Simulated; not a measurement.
# Molecular dynamics of Rb$_{2}$P$_{4}$H$_{5}$O$_{12}$

The input (input.yaml):

```yaml
accuracy: low
crystal:
  lattice:
    - [7.471366, 0.0, 0.0]
    - [3.51495, 6.838993, 0.0]
    - [3.555144, -1.533428, 7.014224]
  atoms:
    - { symbol: Rb, position: [0.468915, 0.193217, 0.227253] }
    - { symbol: Rb, position: [0.531085, 0.806783, 0.772747] }
    - { symbol: H, position: [0.986406, 0.175287, 0.1784] }
    - { symbol: H, position: [0.013594, 0.824713, 0.8216] }
    - { symbol: H, position: [0.413668, 0.702124, 0.226388] }
    - { symbol: H, position: [0.150212, 0.284487, 0.673069] }
    - { symbol: H, position: [0.849788, 0.715513, 0.326931] }
    - { symbol: P, position: [0.034906, 0.927267, 0.361488] }
    - { symbol: P, position: [0.965094, 0.072733, 0.638512] }
    - { symbol: P, position: [0.16122, 0.478136, 0.872106] }
    - { symbol: P, position: [0.83878, 0.521864, 0.127894] }
    - { symbol: O, position: [0.817569, 0.923678, 0.390212] }
    - { symbol: O, position: [0.182431, 0.076322, 0.609788] }
    - { symbol: O, position: [0.120244, 0.04683, 0.207658] }
    - { symbol: O, position: [0.879756, 0.95317, 0.792342] }
    - { symbol: O, position: [0.248979, 0.706601, 0.303771] }
    - { symbol: O, position: [0.751021, 0.293399, 0.696229] }
    - { symbol: O, position: [0.368012, 0.303996, 0.884969] }
    - { symbol: O, position: [0.631988, 0.696004, 0.115031] }
    - { symbol: O, position: [0.161784, 0.68098, 0.865382] }
    - { symbol: O, position: [0.838216, 0.31902, 0.134618] }
    - { symbol: O, position: [0.141196, 0.423684, 0.689741] }
    - { symbol: O, position: [0.858804, 0.576316, 0.310259] }
basis:
  ecutwfc: 500.0
kpoints:
  mp_grid: { grid: [2, 1, 1] }
hamiltonian:
  xc: r2scan
scf:
  occupations: { method: fermi_dirac, width: 0.05 }
  lower_state_search: "off"
md:
  timestep: 0.5
  n_steps: 20
  ensemble: nvt_langevin
  temperature: 900.0
  initial_velocities: maxwell_boltzmann
  seed: 329942
  friction: 0.01
```

Command:

```bash
$ dft run input.yaml --threads 1 --pin off --max-ram 3072MiB --backend cpu --events-out ev --progress --plain --runs-dir out
```

It starts from an unrelaxed structure (largest force component 2.28 eV/Å).

Output, in part (step lines):

```
md step     0: t =     0.00 fs  T =   860.9 K  F+E_penalty+E_count = -16503.19424363 eV  E_kin = 2.559348 eV  (19 SCF iters)
md step     1: t =     0.50 fs  T =   882.3 K  F+E_penalty+E_count = -16503.22012916 eV  E_kin = 2.623022 eV  (12 SCF iters)
md step     2: t =     1.00 fs  T =   904.5 K  F+E_penalty+E_count = -16503.23881355 eV  E_kin = 2.689132 eV  (12 SCF iters)
md step     3: t =     1.50 fs  T =   851.7 K  F+E_penalty+E_count = -16503.24657073 eV  E_kin = 2.532221 eV  (13 SCF iters)
md step     4: t =     2.00 fs  T =   798.6 K  F+E_penalty+E_count = -16503.23670489 eV  E_kin = 2.374203 eV  (13 SCF iters)
md step     5: t =     2.50 fs  T =   789.8 K  F+E_penalty+E_count = -16503.20988043 eV  E_kin = 2.348107 eV  (10 SCF iters)
md step     6: t =     3.00 fs  T =   779.3 K  F+E_penalty+E_count = -16503.16931466 eV  E_kin = 2.316927 eV  (9 SCF iters)
md step     7: t =     3.50 fs  T =   769.4 K  F+E_penalty+E_count = -16503.11857700 eV  E_kin = 2.287513 eV  (9 SCF iters)
md step     8: t =     4.00 fs  T =   732.5 K  F+E_penalty+E_count = -16503.06269963 eV  E_kin = 2.177796 eV  (9 SCF iters)
md step     9: t =     4.50 fs  T =   733.8 K  F+E_penalty+E_count = -16503.00493760 eV  E_kin = 2.181558 eV  (10 SCF iters)
md step    10: t =     5.00 fs  T =   686.0 K  F+E_penalty+E_count = -16502.94575037 eV  E_kin = 2.039481 eV  (16 SCF iters)
md step    11: t =     5.50 fs  T =   673.6 K  F+E_penalty+E_count = -16502.89492127 eV  E_kin = 2.002609 eV  (9 SCF iters)
md step    12: t =     6.00 fs  T =   695.8 K  F+E_penalty+E_count = -16502.85839820 eV  E_kin = 2.068686 eV  (10 SCF iters)
md step    13: t =     6.50 fs  T =   677.5 K  F+E_penalty+E_count = -16502.83640640 eV  E_kin = 2.014321 eV  (7 SCF iters)
md step    14: t =     7.00 fs  T =   704.2 K  F+E_penalty+E_count = -16502.83583402 eV  E_kin = 2.093619 eV  (9 SCF iters)
md step    15: t =     7.50 fs  T =   726.1 K  F+E_penalty+E_count = -16502.86140939 eV  E_kin = 2.158672 eV  (9 SCF iters)
md step    16: t =     8.00 fs  T =   728.6 K  F+E_penalty+E_count = -16502.90366071 eV  E_kin = 2.166082 eV  (8 SCF iters)
md step    17: t =     8.50 fs  T =   740.7 K  F+E_penalty+E_count = -16502.94946241 eV  E_kin = 2.201975 eV  (9 SCF iters)
md step    18: t =     9.00 fs  T =   750.2 K  F+E_penalty+E_count = -16502.99172731 eV  E_kin = 2.230475 eV  (10 SCF iters)
md step    19: t =     9.50 fs  T =   753.9 K  F+E_penalty+E_count = -16503.02447907 eV  E_kin = 2.241364 eV  (10 SCF iters)
md step    20: t =    10.00 fs  T =   775.4 K  F+E_penalty+E_count = -16503.04390726 eV  E_kin = 2.305293 eV  (17 SCF iters)
```

The run went to its last step. The mean temperature of the second half is 20 % below the set value. A run of 0.01 ps of so small a system gives no equilibrium averages. Limits of this set-up: coarse k mesh, odd electron count without spin, low accuracy level.

Mean squared displacements from the first frame to the last, about the centre of mass: Rb 0.00 Å², H 0.05 Å², P 0.01 Å², O 0.01 Å².

Last frame:

```xyz
23
Lattice="7.4714 0.0000 0.0000 3.5149 6.8390 0.0000 3.5551 -1.5334 7.0142" Properties=species:S:1:pos:R:3
Rb 5.001 0.955 1.615
Rb 9.523 4.349 5.434
H 8.568 0.776 1.225
H 5.854 4.516 5.413
H 6.288 4.579 1.771
H 4.376 0.903 4.783
H 10.069 4.437 2.349
P 4.775 5.843 2.591
P 9.714 -0.425 4.476
P 5.976 1.841 6.044
P 8.576 3.382 0.917
O 10.783 5.615 2.700
O 3.781 -0.359 4.340
O 1.768 -0.013 1.458
O 12.696 5.337 5.538
O 5.318 4.495 2.149
O 9.209 0.913 4.842
O 6.921 0.761 6.256
O 7.557 4.505 0.766
O 6.644 3.257 6.080
O 7.968 1.970 0.925
O 5.066 1.678 4.801
O 9.640 3.530 2.120
```

Time of the run: 9.3 min on 1 thread of Arm Neoverse V2, on a shared host, peak memory 1 GiB.
